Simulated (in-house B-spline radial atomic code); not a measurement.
# No¹⁶⁺: excited configurations

Wanted: excitation energies of No¹⁶⁺ as differences of total energies (ΔSCF).

The numbers are computed with in-house B-spline radial atomic code version 1 (Dirac-Hartree-Fock, average of configuration, Fermi nucleus, basis-set limit), except any that are marked as measured or tabulated.

**1. The system**

```
element       : nobelium (Z = 102)
charge        : +16
electrons     : 86
configuration : [Xe] 4f14 5d10 5f6 6s2
Hamiltonian   : Dirac-Coulomb
nucleus       : Fermi, rms radius 5.899 fm
```

The outer shells:

[Xe] 4f14 5d10 5f6 6s2
```
[Xe] core
4f [↑↓][↑↓][↑↓][↑↓][↑↓][↑↓][↑↓]
5d [↑↓][↑↓][↑↓][↑↓][↑↓]
5f [↑ ][↑ ][↑ ][↑ ][↑ ][↑ ][  ]
6s [↑↓]
```

The boxes draw the filling by Hund's rule, which heavy ions in jj coupling don't follow; these runs average over all states of the configuration.

The run's settings:

```ini
Z = 102
electrons = 86.0
configuration = [Xe] 4f14 5d10 5f6 6s2
hamiltonian = dirac
method = hf
spin_polarised = False
nucleus = fermi
rms_radius = 5.8989240695087215
mass_number = 259
atomic_mass = 259.100998364
speed_of_light = 137.035999084
```

This reference run was done before. Its total energy is -36662.499217 hartree, and its levels are (the highest eight at most):

```tsv
orbital	occupation	energy (eV)	<r> (bohr)
5s1/2	2	-833.58	0.5448
5p1/2	2	-743.05	0.5596
5p3/2	4	-627.43	0.6319
5d3/2	4	-490.79	0.6733
5d5/2	6	-472.74	0.6963
6s1/2	2	-347.27	1.044
5f5/2	2.57143	-318.01	0.8000
5f7/2	3.42857	-314.69	0.8118
```

**2. Run with [Xe] 4f14 5d10 5f5 6s2 9s1**

Changes to the settings of step 1:

```diff
@@ -2,3 +2,3 @@
 electrons = 86.0
-configuration = [Xe] 4f14 5d10 5f6 6s2
+configuration = [Xe] 4f14 5d10 5f5 6s2 9s1
 hamiltonian = dirac
```

From the run's result record (rounded, not every field):

```text
{
  "status": "converged",
  "iterations": 9,
  "energy [hartree]": {"total": -36654.4025029, "kinetic": 47861.8645578, "nuclear": -96310.3726976, "coulomb": 12342.9328492, "exact_exchange": -548.827212353},
  "breit [hartree]": {"gaunt": 61.6268, "retardation": -6.398172, "frequency_dependence": -1.655561},
  "qed [hartree]": {"self_energy": 54.02019, "uehling": -16.03106, "wichmann_kroll": 0.9476436},
  "recoil [hartree]": 0.0415296,
  "total_with_corrections [hartree]": -36561.8511346,
  "orbitals [hartree, bohr; first row names the columns]": [
    ["name", "occ", "eps", "<r>"],
    ["1s1/2", 2.0, -5539.78, 0.01162],
    ["2s1/2", 2.0, -1095.9392, 0.047828],
    ["2p1/2", 2.0, -1060.4583, 0.038107],
    ["2p3/2", 4.0, -821.89645, 0.049763],
    ["3s1/2", 2.0, -298.55712, 0.12523],
    ["3p1/2", 2.0, -282.24115, 0.11693],
    ["3p3/2", 4.0, -225.31935, 0.13766],
    ["3d3/2", 4.0, -200.26782, 0.11814],
    ["3d5/2", 6.0, -189.58208, 0.12406],
    ["4s1/2", 2.0, -91.62152, 0.26963],
    ["4p1/2", 2.0, -83.960346, 0.26649],
    ["4p3/2", 4.0, -68.159613, 0.30451],
    ["4d3/2", 4.0, -56.196134, 0.29767],
    ["4d5/2", 6.0, -53.407645, 0.30856],
    ["5s1/2", 2.0, -31.411068, 0.54372],
    ["5p1/2", 2.0, -28.072575, 0.55824],
    ["5p3/2", 4.0, -23.795097, 0.62964],
    ["4f5/2", 6.0, -37.640508, 0.2906],
    ["4f7/2", 8.0, -36.866275, 0.29575],
    ["5d3/2", 4.0, -18.741831, 0.66952],
    ["5d5/2", 6.0, -18.069988, 0.69193],
    ["5f5/2", 2.1429, -12.365481, 0.78859],
    ["5f7/2", 2.8571, -12.23886, 0.79977],
    ["6s1/2", 2.0, -13.321298, 1.0321],
    ["9s1/2", 1.0, -3.4694308, 3.7034]
  ],
  "sum_r [bohr^k]": {"-1": 944.5721, "1": 33.38259, "2": 33.11734},
  "energy_minus_base [hartree]": 8.09671437,
  "energy_minus_base_with_corrections [hartree]": 8.10505546
}
```

Wall time 1.3 s (1 thread, shared host).

energy_minus_base is the energy less that of the reference run.

**3. [Xe] 4f14 5d9 5f6 6s2 9d1**

Changes to the settings of step 2:

```diff
@@ -2,3 +2,3 @@
 electrons = 86.0
-configuration = [Xe] 4f14 5d10 5f5 6s2 9s1
+configuration = [Xe] 4f14 5d9 5f6 6s2 9d1
 hamiltonian = dirac
```

Results of the run:

```text
{
  "status": "converged",
  "iterations": 9,
  "energy [hartree]": {"total": -36647.7343164, "kinetic": 47854.1284655, "nuclear": -96282.0822519, "coulomb": 12327.6837839, "exact_exchange": -547.464313999},
  "breit [hartree]": {"gaunt": 61.60773, "retardation": -6.395296, "frequency_dependence": -1.655543},
  "qed [hartree]": {"self_energy": 54.01825, "uehling": -16.03068, "wichmann_kroll": 0.9476242},
  "recoil [hartree]": 0.04152784,
  "total_with_corrections [hartree]": -36555.2007072,
  "orbitals [hartree, bohr; first row names the columns]": [
    ["name", "occ", "eps", "<r>"],
    ["1s1/2", 2.0, -5540.0541, 0.01162],
    ["2s1/2", 2.0, -1096.188, 0.047827],
    ["2p1/2", 2.0, -1060.7154, 0.038106],
    ["2p3/2", 4.0, -822.1426, 0.049761],
    ["3s1/2", 2.0, -298.74511, 0.12522],
    ["3p1/2", 2.0, -282.43477, 0.11692],
    ["3p3/2", 4.0, -225.50556, 0.13766],
    ["3d3/2", 4.0, -200.46184, 0.11814],
    ["3d5/2", 6.0, -189.77319, 0.12406],
    ["4s1/2", 2.0, -91.789679, 0.26962],
    ["4p1/2", 2.0, -84.12843, 0.26648],
    ["4p3/2", 4.0, -68.327701, 0.30448],
    ["4d3/2", 4.0, -56.359553, 0.29797],
    ["4d5/2", 6.0, -53.570559, 0.30889],
    ["5s1/2", 2.0, -31.522681, 0.54317],
    ["5p1/2", 2.0, -28.170551, 0.55754],
    ["5p3/2", 4.0, -23.878953, 0.62888],
    ["4f5/2", 6.0, -37.812904, 0.29049],
    ["4f7/2", 8.0, -37.038494, 0.29564],
    ["5d3/2", 3.6, -18.878187, 0.66812],
    ["5d5/2", 5.4, -18.205167, 0.69032],
    ["5f5/2", 2.5714, -12.443151, 0.78665],
    ["5f7/2", 3.4286, -12.314746, 0.79774],
    ["6s1/2", 2.0, -13.391249, 1.0307],
    ["9d3/2", 0.4, -2.8134582, 4.3945],
    ["9d5/2", 0.6, -2.7811568, 4.4469]
  ],
  "sum_r [bohr^k]": {"-1": 944.2948, "1": 34.1846, "2": 39.88048},
  "energy_minus_base [hartree]": 14.7649009,
  "energy_minus_base_with_corrections [hartree]": 14.7554829
}
```

It took 1.6 s on 1 thread, shared host.

Radial density 4πr²n(r) and radial functions P(r) = rR(r):

```tsv
r (bohr)	4πr²n	5d5/2	5f7/2	9d5/2
0.00170	72.96	0.0001	0.0000	0.0000
0.00275	112.5	0.0005	0.0000	0.0001
0.00444	151.9	0.0018	0.0000	0.0004
0.00718	169.4	0.0067	0.0001	0.0015
0.0116	153.9	0.0234	0.0005	0.0051
0.0188	150.7	0.0750	0.0028	0.0165
0.0303	195.4	0.2049	0.0141	0.0449
0.0490	182.3	0.4401	0.0616	0.0960
0.0792	180.3	0.5933	0.2131	0.1270
0.128	177.4	0.1459	0.5189	0.0233
0.207	140.3	-0.7471	0.7095	-0.1636
0.334	106.1	-0.3015	0.1359	-0.0141
0.540	52.55	1.2473	-0.9903	0.2387
0.873	25.45	1.0714	-1.1625	-0.2176
1.41	2.363	0.1896	-0.3967	0.0333
2.28	0.01224	0.0043	-0.0262	0.0541
3.69	0.0006149	0.0000	-0.0001	-0.0182
5.96	0.1865	0.0000	0.0000	0.4395
9.63	3.139e-05	0.0000	0.0000	0.0059
15.6	8.917e-10	0.0000	0.0000	0.0000
```

Clear maxima of the radial density (full grid of the record): 0.0072, 0.038, 0.10, 0.26, 2.9, 4.7 bohr.

X-ray form factor of the spherical density:

```tsv
sinθ/λ (1/Å)	f (electrons)
0	86.000
0.1	83.813
0.2	80.089
0.3	74.675
0.4	68.515
0.6	56.418
0.8	46.949
1	40.115
1.4	30.699
1.8	23.824
2.5	16.354
4	10.569
6	6.108
```

**4. Run with [Xe] 4f14 5d9 5f6 6s2 8d1**

Changes to the settings of step 3:

```diff
@@ -2,3 +2,3 @@
 electrons = 86.0
-configuration = [Xe] 4f14 5d9 5f6 6s2 9d1
+configuration = [Xe] 4f14 5d9 5f6 6s2 8d1
 hamiltonian = dirac
```

Results of the run:

```text
{
  "status": "converged",
  "iterations": 9,
  "energy [hartree]": {"total": -36648.7256834, "kinetic": 47855.1135084, "nuclear": -96291.961858, "coulomb": 12335.6054594, "exact_exchange": -547.482793169},
  "breit [hartree]": {"gaunt": 61.60824, "retardation": -6.395389, "frequency_dependence": -1.65554},
  "qed [hartree]": {"self_energy": 54.01816, "uehling": -16.03066, "wichmann_kroll": 0.9476226},
  "recoil [hartree]": 0.04152927,
  "total_with_corrections [hartree]": -36556.1917075,
  "orbitals [hartree, bohr; first row names the columns]": [
    ["name", "occ", "eps", "<r>"],
    ["1s1/2", 2.0, -5539.9569, 0.01162],
    ["2s1/2", 2.0, -1096.0911, 0.047827],
    ["2p1/2", 2.0, -1060.6183, 0.038106],
    ["2p3/2", 4.0, -822.04572, 0.049761],
    ["3s1/2", 2.0, -298.64967, 0.12522],
    ["3p1/2", 2.0, -282.33921, 0.11692],
    ["3p3/2", 4.0, -225.41031, 0.13766],
    ["3d3/2", 4.0, -200.36632, 0.11814],
    ["3d5/2", 6.0, -189.67776, 0.12406],
    ["4s1/2", 2.0, -91.695866, 0.26963],
    ["4p1/2", 2.0, -84.034637, 0.26649],
    ["4p3/2", 4.0, -68.234231, 0.30448],
    ["4d3/2", 4.0, -56.266137, 0.29797],
    ["4d5/2", 6.0, -53.477246, 0.3089],
    ["5s1/2", 2.0, -31.43182, 0.5432],
    ["5p1/2", 2.0, -28.079921, 0.55757],
    ["5p3/2", 4.0, -23.789001, 0.62893],
    ["4f5/2", 6.0, -37.719294, 0.2905],
    ["4f7/2", 8.0, -36.94493, 0.29565],
    ["5d3/2", 3.6, -18.788803, 0.6682],
    ["5d5/2", 5.4, -18.116029, 0.69042],
    ["5f5/2", 2.5714, -12.354959, 0.78697],
    ["5f7/2", 3.4286, -12.226686, 0.79808],
    ["6s1/2", 2.0, -13.307098, 1.0311],
    ["8d3/2", 0.4, -3.8163567, 3.2103],
    ["8d5/2", 0.6, -3.7650943, 3.2556]
  ],
  "sum_r [bohr^k]": {"-1": 944.3916, "1": 33.0002, "2": 29.72938},
  "energy_minus_base [hartree]": 13.7735339,
  "energy_minus_base_with_corrections [hartree]": 13.7644826
}
```

Run time: 1.6 s. Hardware: 1 thread, shared host.

**5. Configuration [Xe] 4f14 5d10 5f5 6s2 6f1**

Changes to the settings of step 4:

```diff
@@ -2,3 +2,3 @@
 electrons = 86.0
-configuration = [Xe] 4f14 5d9 5f6 6s2 8d1
+configuration = [Xe] 4f14 5d10 5f5 6s2 6f1
 hamiltonian = dirac
```

Results of the run:

```text
{
  "status": "converged",
  "iterations": 9,
  "energy [hartree]": {"total": -36657.4431355, "kinetic": 47864.0191002, "nuclear": -96345.0828042, "coulomb": 12372.555601, "exact_exchange": -548.935032487},
  "breit [hartree]": {"gaunt": 61.62443, "retardation": -6.397943, "frequency_dependence": -1.655554},
  "qed [hartree]": {"self_energy": 54.01704, "uehling": -16.03013, "wichmann_kroll": 0.9475921},
  "recoil [hartree]": 0.04153261,
  "total_with_corrections [hartree]": -36564.8961724,
  "orbitals [hartree, bohr; first row names the columns]": [
    ["name", "occ", "eps", "<r>"],
    ["1s1/2", 2.0, -5539.4294, 0.01162],
    ["2s1/2", 2.0, -1095.5796, 0.047828],
    ["2p1/2", 2.0, -1060.1013, 0.038106],
    ["2p3/2", 4.0, -821.53716, 0.049763],
    ["3s1/2", 2.0, -298.19202, 0.12523],
    ["3p1/2", 2.0, -281.87725, 0.11693],
    ["3p3/2", 4.0, -224.95588, 0.13767],
    ["3d3/2", 4.0, -199.90457, 0.11814],
    ["3d5/2", 6.0, -189.21876, 0.12406],
    ["4s1/2", 2.0, -91.264509, 0.26965],
    ["4p1/2", 2.0, -83.604395, 0.2665],
    ["4p3/2", 4.0, -67.806178, 0.30453],
    ["4d3/2", 4.0, -55.842709, 0.29771],
    ["4d5/2", 6.0, -53.054863, 0.3086],
    ["5s1/2", 2.0, -31.072437, 0.54397],
    ["5p1/2", 2.0, -27.737149, 0.55849],
    ["5p3/2", 4.0, -23.465001, 0.63],
    ["4f5/2", 6.0, -37.287142, 0.29065],
    ["4f7/2", 8.0, -36.513236, 0.2958],
    ["5d3/2", 4.0, -18.416164, 0.6701],
    ["5d5/2", 6.0, -17.745789, 0.69258],
    ["5f5/2", 2.1429, -12.050568, 0.78913],
    ["5f7/2", 2.8571, -11.924807, 0.80035],
    ["6s1/2", 2.0, -13.022684, 1.0354],
    ["6f5/2", 0.42857, -6.5365419, 1.6533],
    ["6f7/2", 0.57143, -6.4931781, 1.6668]
  ],
  "sum_r [bohr^k]": {"-1": 944.9124, "1": 31.35951, "2": 21.01106},
  "energy_minus_base [hartree]": 5.05608181,
  "energy_minus_base_with_corrections [hartree]": 5.06001767
}
```

It took 1.4 s on 1 thread, shared host.

**6. Run with [Xe] 4f14 5d10 5f5 6s2 6g1**

Changes to the settings of step 5:

```diff
@@ -2,3 +2,3 @@
 electrons = 86.0
-configuration = [Xe] 4f14 5d10 5f5 6s2 6f1
+configuration = [Xe] 4f14 5d10 5f5 6s2 6g1
 hamiltonian = dirac
```

Results of the run:

```text
{
  "status": "converged",
  "iterations": 9,
  "energy [hartree]": {"total": -36655.5484632, "kinetic": 47862.2106997, "nuclear": -96332.4751774, "coulomb": 12363.6082263, "exact_exchange": -548.892211817},
  "breit [hartree]": {"gaunt": 61.62289, "retardation": -6.397674, "frequency_dependence": -1.655587},
  "qed [hartree]": {"self_energy": 54.0174, "uehling": -16.03022, "wichmann_kroll": 0.9475972},
  "recoil [hartree]": 0.04153025,
  "total_with_corrections [hartree]": -36563.002521,
  "orbitals [hartree, bohr; first row names the columns]": [
    ["name", "occ", "eps", "<r>"],
    ["1s1/2", 2.0, -5539.5542, 0.01162],
    ["2s1/2", 2.0, -1095.7065, 0.047828],
    ["2p1/2", 2.0, -1060.2277, 0.038106],
    ["2p3/2", 4.0, -821.66407, 0.049763],
    ["3s1/2", 2.0, -298.31542, 0.12523],
    ["3p1/2", 2.0, -282.00114, 0.11693],
    ["3p3/2", 4.0, -225.07722, 0.13766],
    ["3d3/2", 4.0, -200.02775, 0.11814],
    ["3d5/2", 6.0, -189.34139, 0.12406],
    ["4s1/2", 2.0, -91.368078, 0.26962],
    ["4p1/2", 2.0, -83.70836, 0.26648],
    ["4p3/2", 4.0, -67.906182, 0.3045],
    ["4d3/2", 4.0, -55.943803, 0.29766],
    ["4d5/2", 6.0, -53.154958, 0.30856],
    ["5s1/2", 2.0, -31.159259, 0.54394],
    ["5p1/2", 2.0, -27.823725, 0.55848],
    ["5p3/2", 4.0, -23.55144, 0.63004],
    ["4f5/2", 6.0, -37.389694, 0.2906],
    ["4f7/2", 8.0, -36.615259, 0.29575],
    ["5d3/2", 4.0, -18.503173, 0.67021],
    ["5d5/2", 6.0, -17.833016, 0.69271],
    ["5f5/2", 2.1429, -12.138468, 0.79051],
    ["5f7/2", 2.8571, -12.012695, 0.80176],
    ["6s1/2", 2.0, -13.111065, 1.0346],
    ["6g7/2", 0.44444, -4.6194388, 2.09],
    ["6g9/2", 0.55556, -4.6162049, 2.094]
  ],
  "sum_r [bohr^k]": {"-1": 944.7888, "1": 31.79603, "2": 23.02427},
  "energy_minus_base [hartree]": 6.95075412,
  "energy_minus_base_with_corrections [hartree]": 6.95366907
}
```

Run time: 1.5 s. Hardware: 1 thread, shared host.

**7. Energies above the reference**

| net move | configuration | energy above the reference (eV) | with Breit, QED, recoil (eV) | largest <r> (bohr) |
| --- | --- | --- | --- | --- |
| 5f → 6f | [Xe] 4f14 5d10 5f5 6s2 6f1 | 137.58 | 137.69 | 1.67 |
| 5f → 6g | [Xe] 4f14 5d10 5f5 6s2 6g1 | 189.14 | 189.22 | 2.09 |
| 5f → 9s | [Xe] 4f14 5d10 5f5 6s2 9s1 | 220.32 | 220.55 | 3.70 |
| 5d → 8d | [Xe] 4f14 5d9 5f6 6s2 8d1 | 374.80 | 374.55 | 3.26 |
| 5d → 9d | [Xe] 4f14 5d9 5f6 6s2 9d1 | 401.77 | 401.52 | 4.45 |

Quantum defects of the promoted electron, δ = n − ζ/√(−2ε) with ζ = 17 and ε its orbital energy in hartree:

| promotion | δ |
| --- | --- |
| 5f → 9s | 2.546 |
| 5d → 8d | 1.822 |
| 5d → 9d | 1.809 |

What this shows: At the bottom stands 5f → 6f (137.58 eV), at the top 5d → 9d (401.77 eV). 2 of them lie more than 2 % above the ionisation threshold that Koopmans' theorem gives (314.69 eV), where such states can decay by emitting an electron. Two partly filled shells share a symmetry and can mix in the average, which may lower the energy, for: 5f → 6f; 5d → 8d; 5d → 9d. These are averages over configurations, without correlation, not spectroscopic levels.
